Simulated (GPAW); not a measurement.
# In3As (Pm-3m) in GPAW: notebook

One crystal, In3As, is run at these levels: PBEsol; tasks: relaxation of cell and atoms.

All numbers are computed with GPAW 26.7.0; they aren't measurements. Logs are shortened: lines on timing, memory, paths and dates and some standing lists are left out, and cuts for length are marked. The log counts tension as positive stress, the text compression.

**1. The crystal as given**

It takes space group Pm-3m (No. 221, cubic). The conventional cell has a = 4.672 Å, b = 4.672 Å, c = 4.672 Å, α = 90.00°, β = 90.00°, γ = 90.00°. Around In (site symmetry 4/mmm) lie 8 In at 3.30 Å and 4 As at 3.30 Å. As (site symmetry m-3m) is surrounded by 12 In at 3.30 Å.

The cell comes from a database or a generator and needn't be the stable form of this composition.

**2. Relaxation of cell and atoms, PBEsol**

The input, run.py:

```python
from ase import Atoms
from ase.filters import FrechetCellFilter
from ase.io import write
from ase.optimize import BFGS
from gpaw import GPAW, PW, setup_paths

setup_paths.insert(0, '.')

atoms = Atoms(['In', 'In', 'In', 'As'],
              cell=[[4.671681, 0.0, 0.0],
                    [0.0, 4.671681, 0.0],
                    [0.0, 0.0, 4.671681]],
              scaled_positions=[[0.5, 0.5, 0.0],
                                [0.5, 0.0, 0.5],
                                [0.0, 0.5, 0.5],
                                [0.0, 0.0, 0.0]],
              pbc=True)

calc = GPAW(mode=PW(600),
            xc='PBEsol',
            kpts={'size': (6, 6, 6), 'gamma': True},
            occupations={'name': 'fermi-dirac', 'width': 0.05},
            nbands=36,
            convergence={'density': 1e-05, 'forces': 0.0001},
            maxiter=150,
            txt='gpaw.txt')
atoms.calc = calc
opt = BFGS(FrechetCellFilter(atoms), trajectory='relax.traj', logfile='-')
done = opt.run(fmax=0.02, steps=60)
calc.write('gs.gpw')
write('result.traj', atoms)
print('Converged:', done)
print('Cell:', atoms.cell.cellpar().round(4))
print('Volume:', round(atoms.get_volume(), 4))
print(atoms.get_scaled_positions().round(5))
```

Potentials or basis: PAW data sets generated in the run's folder for this functional, pw.

The run is started by

```console
gpaw-setup -f PBEsol As In
OMP_NUM_THREADS=1 python run.py
```

gpaw.txt:

```text
__  _  _
 | _ |_)|_||  |
 |__||  | ||/\| - 26.7.0

Input parameters:
  mode=PW(ecut=600.0),
  convergence={'density': 1e-05, 'forces': 0.0001},
  kpts=MonkhorstPack(size=(6, 6, 6), gamma=True),
  maxiter=150,
  nbands=36,
  occupations=Occupations(name='fermi-dirac', width=0.05),
  xc=XC(name='PBEsol')

Diagonalizing LCAO Hamiltonian
Converting LCAO to pw mode
    .----------.
   /|          |
  / |          |
 *  |          |
 |  |          |
 | In          |
 |  .--In------.
 | /    In    /
 |/          /
 As---------*

Atoms  # Å, Bohr magnetons
|   | symbol |        x |        y |        z |    initial magnetic moments |
|---|--------|----------|----------|----------|-----------------------------|
| 0 |     In | 2.335841 | 2.335841 | 0.000000 | ( 0.0000,  0.0000,  0.0000) |
| 1 |     In | 2.335841 | 0.000000 | 2.335841 | ( 0.0000,  0.0000,  0.0000) |
| 2 |     In | 0.000000 | 2.335841 | 2.335841 | ( 0.0000,  0.0000,  0.0000) |
| 3 |     As | 0.000000 | 0.000000 | 0.000000 | ( 0.0000,  0.0000,  0.0000) |

Unit cell  # Å
| periodic |        x |        y |        z |  lengths |    angles |
|----------|----------|----------|----------|----------|-----------|
|      yes | 4.671681 | 0.000000 | 0.000000 | 4.671681 | 90.000000 |
|      yes | 0.000000 | 4.671681 | 0.000000 | 4.671681 | 90.000000 |
|      yes | 0.000000 | 0.000000 | 4.671681 | 4.671681 | 90.000000 |

Number of symmetries: 48
Symmetry operations  # r_c * U_cc + t_c -> r_c
|    | kind |            matrix            |
|----|------|------------------------------|
|  0 |  E   |  1, 0, 0,  0, 1, 0,  0, 0, 1 |
|  1 |  σ   |  1, 0, 0,  0, 1, 0,  0, 0,-1 |
|  2 |  σ   |  1, 0, 0,  0, 0, 1,  0, 1, 0 |
|  3 |  C4  |  1, 0, 0,  0, 0, 1,  0,-1, 0 |
|  4 |  C4  |  1, 0, 0,  0, 0,-1,  0, 1, 0 |
|  5 |  σ   |  1, 0, 0,  0, 0,-1,  0,-1, 0 |
|  6 |  σ   |  1, 0, 0,  0,-1, 0,  0, 0, 1 |
|  7 |  C2  |  1, 0, 0,  0,-1, 0,  0, 0,-1 |
|  8 |  σ   |  0, 1, 0,  1, 0, 0,  0, 0, 1 |
|  9 |  C2  |  0, 1, 0,  1, 0, 0,  0, 0,-1 |
| 10 |  C3  |  0, 1, 0,  0, 0, 1,  1, 0, 0 |
| 11 |  S6  |  0, 1, 0,  0, 0, 1, -1, 0, 0 |
| 12 |  S6  |  0, 1, 0,  0, 0,-1,  1, 0, 0 |
| 13 |  C3  |  0, 1, 0,  0, 0,-1, -1, 0, 0 |
[... 234 lines left out ...]
Forces  # eV/Ang
|        x |        y |        z |
|----------|----------|----------|
|  0.00000 |  0.00000 |  0.00000 |  # In   0
| -0.00000 | -0.00000 |  0.00000 |  # In   1
| -0.00000 | -0.00000 |  0.00000 |  # In   2
| -0.00000 | -0.00000 | -0.00000 |  # As   3

Interpolating wave functions to new cell
    .----------.
   /|          |
  / |          |
 *  |          |
 | In          |
 |  |          |
 |  .--In------.
 | /    In    /
 |/          /
 As---------*

Atoms  # Å, Bohr magnetons
|   | symbol |         x |         y |         z |    initial magnetic moments |
|---|--------|-----------|-----------|-----------|-----------------------------|
| 0 |     In |  2.332305 |  2.332305 |  0.000000 | ( 0.0000,  0.0000,  0.0000) |
| 1 |     In |  2.332305 | -0.000000 |  2.332305 | ( 0.0000,  0.0000,  0.0000) |
| 2 |     In | -0.000000 |  2.332305 |  2.332305 | ( 0.0000,  0.0000,  0.0000) |
| 3 |     As | -0.000000 | -0.000000 | -0.000000 | ( 0.0000,  0.0000,  0.0000) |

Unit cell  # Å
| periodic |        x |        y |        z |  lengths |    angles |
|----------|----------|----------|----------|----------|-----------|
|      yes | 4.664609 | 0.000000 | 0.000000 | 4.664609 | 90.000000 |
|      yes | 0.000000 | 4.664609 | 0.000000 | 4.664609 | 90.000000 |
|      yes | 0.000000 | 0.000000 | 4.664609 | 4.664609 | 90.000000 |

Number of symmetries: 48
Symmetry operations  # r_c * U_cc + t_c -> r_c
|    | kind |            matrix            |
|----|------|------------------------------|
|  0 |  E   |  1, 0, 0,  0, 1, 0,  0, 0, 1 |
|  1 |  σ   |  1, 0, 0,  0, 1, 0,  0, 0,-1 |
|  2 |  σ   |  1, 0, 0,  0, 0, 1,  0, 1, 0 |
|  3 |  C4  |  1, 0, 0,  0, 0, 1,  0,-1, 0 |
|  4 |  C4  |  1, 0, 0,  0, 0,-1,  0, 1, 0 |
|  5 |  σ   |  1, 0, 0,  0, 0,-1,  0,-1, 0 |
|  6 |  σ   |  1, 0, 0,  0,-1, 0,  0, 0, 1 |
|  7 |  C2  |  1, 0, 0,  0,-1, 0,  0, 0,-1 |
|  8 |  σ   |  0, 1, 0,  1, 0, 0,  0, 0, 1 |
|  9 |  C2  |  0, 1, 0,  1, 0, 0,  0, 0,-1 |
| 10 |  C3  |  0, 1, 0,  0, 0, 1,  1, 0, 0 |
| 11 |  S6  |  0, 1, 0,  0, 0, 1, -1, 0, 0 |
| 12 |  S6  |  0, 1, 0,  0, 0,-1,  1, 0, 0 |
| 13 |  C3  |  0, 1, 0,  0, 0,-1, -1, 0, 0 |
[... 241 lines left out ...]
Interpolating wave functions to new cell

         In
            In

              In
       As

Atoms  # Å, Bohr magnetons
|   | symbol |         x |         y |         z |    initial magnetic moments |
|---|--------|-----------|-----------|-----------|-----------------------------|
| 0 |     In |  2.284505 |  2.284505 | -0.000000 | ( 0.0000,  0.0000,  0.0000) |
| 1 |     In |  2.284505 | -0.000000 |  2.284505 | ( 0.0000,  0.0000,  0.0000) |
| 2 |     In | -0.000000 |  2.284505 |  2.284505 | ( 0.0000,  0.0000,  0.0000) |
| 3 |     As | -0.000000 |  0.000000 |  0.000000 | ( 0.0000,  0.0000,  0.0000) |

Unit cell  # Å
| periodic |         x |         y |        z |  lengths |    angles |
|----------|-----------|-----------|----------|----------|-----------|
|      yes |  4.569010 | -0.000000 | 0.000000 | 4.569010 | 90.000000 |
|      yes | -0.000000 |  4.569010 | 0.000000 | 4.569010 | 90.000000 |
|      yes |  0.000000 | -0.000000 | 4.569010 | 4.569010 | 90.000000 |

Number of symmetries: 48
Symmetry operations  # r_c * U_cc + t_c -> r_c
|    | kind |            matrix            |
|----|------|------------------------------|
|  0 |  E   |  1, 0, 0,  0, 1, 0,  0, 0, 1 |
|  1 |  σ   |  1, 0, 0,  0, 1, 0,  0, 0,-1 |
|  2 |  σ   |  1, 0, 0,  0, 0, 1,  0, 1, 0 |
|  3 |  C4  |  1, 0, 0,  0, 0, 1,  0,-1, 0 |
|  4 |  C4  |  1, 0, 0,  0, 0,-1,  0, 1, 0 |
|  5 |  σ   |  1, 0, 0,  0, 0,-1,  0,-1, 0 |
|  6 |  σ   |  1, 0, 0,  0,-1, 0,  0, 0, 1 |
|  7 |  C2  |  1, 0, 0,  0,-1, 0,  0, 0,-1 |
|  8 |  σ   |  0, 1, 0,  1, 0, 0,  0, 0, 1 |
|  9 |  C2  |  0, 1, 0,  1, 0, 0,  0, 0,-1 |
| 10 |  C3  |  0, 1, 0,  0, 0, 1,  1, 0, 0 |
| 11 |  S6  |  0, 1, 0,  0, 0, 1, -1, 0, 0 |
| 12 |  S6  |  0, 1, 0,  0, 0,-1,  1, 0, 0 |
| 13 |  C3  |  0, 1, 0,  0, 0,-1, -1, 0, 0 |
[... 219 lines left out ...]
|         28 |        13.353 |     0.000 |
|         29 |        14.577 |     0.000 |
|        ... |               |           |
|         35 |        17.248 |     0.000 |

No gap
No difference between direct/indirect transitions

Stress tensor  # eV/Ang^3
|         x |         y |         z |
|-----------|-----------|-----------|
| -0.001802 |  0.000000 |  0.000000 |
|  0.000000 | -0.001802 |  0.000000 |
|  0.000000 |  0.000000 | -0.001802 |

Forces  # eV/Ang
|        x |        y |        z |
|----------|----------|----------|
|  0.00000 | -0.00000 |  0.00000 |  # In   0
|  0.00000 |  0.00000 |  0.00000 |  # In   1
|  0.00000 |  0.00000 |  0.00000 |  # In   2
| -0.00000 |  0.00000 | -0.00000 |  # As   3

Interpolating wave functions to new cell

        In
             In

              In
       As

Atoms  # Å, Bohr magnetons
|   | symbol |         x |        y |         z |    initial magnetic moments |
|---|--------|-----------|----------|-----------|-----------------------------|
| 0 |     In |  2.289147 | 2.289147 | -0.000000 | ( 0.0000,  0.0000,  0.0000) |
| 1 |     In |  2.289147 | 0.000000 |  2.289147 | ( 0.0000,  0.0000,  0.0000) |
| 2 |     In |  0.000000 | 2.289147 |  2.289147 | ( 0.0000,  0.0000,  0.0000) |
| 3 |     As | -0.000000 | 0.000000 |  0.000000 | ( 0.0000,  0.0000,  0.0000) |

Unit cell  # Å
| periodic |         x |         y |         z |  lengths |    angles |
|----------|-----------|-----------|-----------|----------|-----------|
|      yes |  4.578295 |  0.000000 | -0.000000 | 4.578295 | 90.000000 |
|      yes |  0.000000 |  4.578295 |  0.000000 | 4.578295 | 90.000000 |
|      yes | -0.000000 | -0.000000 |  4.578295 | 4.578295 | 90.000000 |

Number of symmetries: 48
Symmetry operations  # r_c * U_cc + t_c -> r_c
|    | kind |            matrix            |
|----|------|------------------------------|
|  0 |  E   |  1, 0, 0,  0, 1, 0,  0, 0, 1 |
|  1 |  σ   |  1, 0, 0,  0, 1, 0,  0, 0,-1 |
|  2 |  σ   |  1, 0, 0,  0, 0, 1,  0, 1, 0 |
|  3 |  C4  |  1, 0, 0,  0, 0, 1,  0,-1, 0 |
|  4 |  C4  |  1, 0, 0,  0, 0,-1,  0, 1, 0 |
|  5 |  σ   |  1, 0, 0,  0, 0,-1,  0,-1, 0 |
|  6 |  σ   |  1, 0, 0,  0,-1, 0,  0, 0, 1 |
|  7 |  C2  |  1, 0, 0,  0,-1, 0,  0, 0,-1 |
|  8 |  σ   |  0, 1, 0,  1, 0, 0,  0, 0, 1 |
|  9 |  C2  |  0, 1, 0,  1, 0, 0,  0, 0,-1 |
| 10 |  C3  |  0, 1, 0,  0, 0, 1,  1, 0, 0 |
| 11 |  S6  |  0, 1, 0,  0, 0, 1, -1, 0, 0 |
| 12 |  S6  |  0, 1, 0,  0, 0,-1,  1, 0, 0 |
| 13 |  C3  |  0, 1, 0,  0, 0,-1, -1, 0, 0 |
[... 218 lines left out ...]
|         28 |        13.260 |     0.000 |
|         29 |        14.491 |     0.000 |
|        ... |               |           |
|         35 |        17.123 |     0.000 |

No gap
No difference between direct/indirect transitions

Stress tensor  # eV/Ang^3
|         x |         y |        z |
|-----------|-----------|----------|
|  0.000134 | -0.000000 | 0.000000 |
| -0.000000 |  0.000134 | 0.000000 |
|  0.000000 |  0.000000 | 0.000134 |

Forces  # eV/Ang
|        x |        y |       z |
|----------|----------|---------|
|  0.00000 | -0.00000 | 0.00000 |  # In   0
|  0.00000 |  0.00000 | 0.00000 |  # In   1
| -0.00000 |  0.00000 | 0.00000 |  # In   2
|  0.00000 |  0.00000 | 0.00000 |  # As   3

# Writing to gs.gpw (mode='')
```

It took 2.3 min on 1 thread of Arm Neoverse V2, shared host; peak memory 0.27 GiB.

Results:

* Free energy: -14.4009 eV
* Relaxed volume: 23.99 Å³/atom
* Relaxed cell: a = 4.578 Å, b = 4.578 Å, c = 4.578 Å, α = 90.00°, β = 90.00°, γ = 90.00°
* Space group after relaxing (to 0.05 Å): Pm-3m (No. 221)
* Energy gained by relaxing: 12.5 meV/atom
* Ionic steps: 4
* Pressure after relaxing: 0.0 GPa
* Band gap on the k mesh: none (metal or under the smearing width)

The path:
| step | energy change (eV) | largest force (eV/Å) | pressure (GPa) | volume (Å³) |
| --- | --- | --- | --- | --- |
| 1 | 0.0000 | 0.0000 | -2.67 | 101.96 |
| 2 | -0.0072 | 0.0000 | -2.50 | 101.50 |
| 3 | -0.0493 | 0.0000 | 0.29 | 95.38 |
| 4 | -0.0502 | 0.0000 | -0.02 | 95.96 |

Final structure:
```
In As
1.0
     4.57829    0.00000    0.00000
     0.00000    4.57829    0.00000
     0.00000    0.00000    4.57829
In As
3 1
Direct
  0.50000 0.50000 0.00000
  0.50000 0.00000 0.50000
  0.00000 0.50000 0.50000
  0.00000 0.00000 0.00000
```

Caveat: the real-space grid changes only in steps as the cell moves.

**3. Relaxation of cell and atoms, PBEsol, target pressure 2 GPa, at which the enthalpy is minimised**

run.py, as its differences from that of step 2:

```diff
@@ -4,2 +4,3 @@
 from ase.optimize import BFGS
+from ase.units import GPa
 from gpaw import GPAW, PW, setup_paths
@@ -27,3 +28,3 @@
 atoms.calc = calc
-opt = BFGS(FrechetCellFilter(atoms), trajectory='relax.traj', logfile='-')
+opt = BFGS(FrechetCellFilter(atoms, scalar_pressure=2 * GPa), trajectory='relax.traj', logfile='-')
 done = opt.run(fmax=0.02, steps=60)
```

Potentials or basis: PAW data sets generated in the run's folder for this functional, pw.

The run is started by

```console
gpaw-setup -f PBEsol As In
OMP_NUM_THREADS=1 python run.py
```

Run time: 2.4 min. Hardware: 1 thread of Arm Neoverse V2, shared host; peak memory 0.27 GiB.

Results (log left out):

```
Free energy                                            : -14.3799 eV
Relaxed volume                                         : 23.14 Å³/atom
Relaxed cell                                           : a = 4.523 Å, b = 4.523 Å, c = 4.523 Å, α = 90.00°, β = 90.00°, γ = 90.00°
Space group after relaxing (to 0.05 Å)                 : Pm-3m (No. 221)
Energy change on relaxing (the enthalpy is what falls) : -7.0 meV/atom
Ionic steps                                            : 4
Pressure after relaxing                                : 1.9 GPa
Band gap on the k mesh                                 : none (metal or under the smearing width)
```

The path:
```tsv
step	energy change (eV)	largest force (eV/Å)	pressure (GPa)	volume (Å³)
1	0.0000	0.0000	-2.67	101.96
2	-0.0123	0.0000	-2.36	101.15
3	-0.0095	0.0000	2.73	91.32
4	-0.0281	0.0000	1.93	92.56
```

Final structure:
```
In As
1.0
     4.52348    0.00000    0.00000
     0.00000    4.52348    0.00000
     0.00000    0.00000    4.52348
In As
3 1
Cartesian
  2.2617 2.2617 0.0000
  2.2617 0.0000 2.2617
  0.0000 2.2617 2.2617
  0.0000 0.0000 0.0000
```

Levels at points of the mesh, in eV from the Fermi level:
| k point | band 19 | band 20 | band 21 | band 22 | band 23 | band 24 | band 25 | band 26 |
| --- | --- | --- | --- | --- | --- | --- | --- | --- |
| (0.00, 0.00, 0.00) | -3.28 | -3.28 | -1.74 | -1.74 | 2.17 | 2.17 | 2.17 | 4.76 |
| (0.50, 0.00, 0.00) | -1.82 | -1.82 | -0.88 | -0.23 | -0.23 | -0.02 | 1.31 | 5.02 |
| (0.50, 0.50, 0.00) | -6.24 | -0.88 | -0.49 | 0.64 | 0.64 | 1.90 | 1.90 | 1.97 |
| (0.50, 0.50, 0.50) | -4.50 | -4.29 | -4.29 | -4.29 | -3.82 | 5.13 | 5.13 | 5.13 |

Caveat: the real-space grid changes only in steps as the cell moves.

**4. Relaxation of cell and atoms, PBEsol, target pressure 5 GPa, at which the enthalpy is minimised**

run.py, as its differences from that of step 3:

```diff
@@ -28,3 +28,3 @@
 atoms.calc = calc
-opt = BFGS(FrechetCellFilter(atoms, scalar_pressure=2 * GPa), trajectory='relax.traj', logfile='-')
+opt = BFGS(FrechetCellFilter(atoms, scalar_pressure=5 * GPa), trajectory='relax.traj', logfile='-')
 done = opt.run(fmax=0.02, steps=60)
```

The run is started by

```console
gpaw-setup -f PBEsol As In
OMP_NUM_THREADS=1 python run.py
```

It took 2.8 min on 1 thread of Arm Neoverse V2, shared host; peak memory 0.26 GiB.

The run converged. Its results:

* Free energy: -14.2875 eV
* Relaxed volume: 22.07 Å³/atom
* Relaxed cell: a = 4.452 Å, b = 4.452 Å, c = 4.452 Å, α = 90.00°, β = 90.00°, γ = 90.00°
* Space group after relaxing (to 0.05 Å): Pm-3m (No. 221)
* Energy change on relaxing (the enthalpy is what falls): +16.0 meV/atom
* Ionic steps: 5
* Pressure after relaxing: 5.0 GPa
* Band gap on the k mesh: none (metal or under the smearing width)

Step by step:
| step | energy change (eV) | largest force (eV/Å) | pressure (GPa) | volume (Å³) |
| --- | --- | --- | --- | --- |
| 1 | 0.0000 | 0.0000 | -2.67 | 101.96 |
| 2 | -0.0194 | 0.0000 | -2.16 | 100.63 |
| 3 | 0.1225 | 0.0000 | 6.44 | 86.62 |
| 4 | 0.0552 | 0.0000 | 4.75 | 88.56 |
| 5 | 0.0641 | 0.0000 | 4.99 | 88.27 |

Final structure:
```
CELL_PARAMETERS angstrom
4.45245 0.00000 0.00000
0.00000 4.45245 0.00000
0.00000 0.00000 4.45245
ATOMIC_POSITIONS crystal
In 0.50000 0.50000 0.00000
In 0.50000 0.00000 0.50000
In 0.00000 0.50000 0.50000
As 0.00000 0.00000 0.00000
```

Levels at points of the mesh, in eV from the Fermi level:
```tsv
k point	band 18	band 19	band 20	band 21	band 22	band 23	band 24	band 25	band 26	band 27
(0.00, 0.00, 0.00)	-3.53	-3.53	-3.53	-1.70	-1.70	2.18	2.18	2.18	4.84	4.84
(0.50, 0.00, 0.00)	-4.36	-1.98	-1.98	-0.74	-0.34	-0.34	-0.08	1.20	5.17	5.17
(0.50, 0.50, 0.00)	-6.61	-6.49	-0.98	-0.55	0.71	0.71	1.85	1.85	2.06	2.23
(0.50, 0.50, 0.50)	-4.81	-4.81	-4.37	-4.37	-4.37	-4.08	5.33	5.33	5.33	9.79
```

Caveat: the real-space grid changes only in steps as the cell moves.

**5. Overview**

| cell | target pressure | gap on the mesh (eV) | pressure (GPa) |
| --- | --- | --- | --- |
| relaxed | - | none | 0.0 |
| relaxed to 2 GPa | 2 GPa | none | 1.9 |
| relaxed to 5 GPa | 5 GPa | none | 5.0 |

Alike in all rows: task relaxation of cell and atoms; level PBEsol; potentials or basis PAW data sets generated in the run's folder for this functional, pw; no spin polarisation; k mesh 6 × 6 × 6; cutoff (eV) 600; smearing fermi-dirac 0.05 eV.

Caveats: the real-space grid changes only in steps as the cell moves.

Total energies depend on the potentials used, so only differences within one code and one set of settings carry meaning.
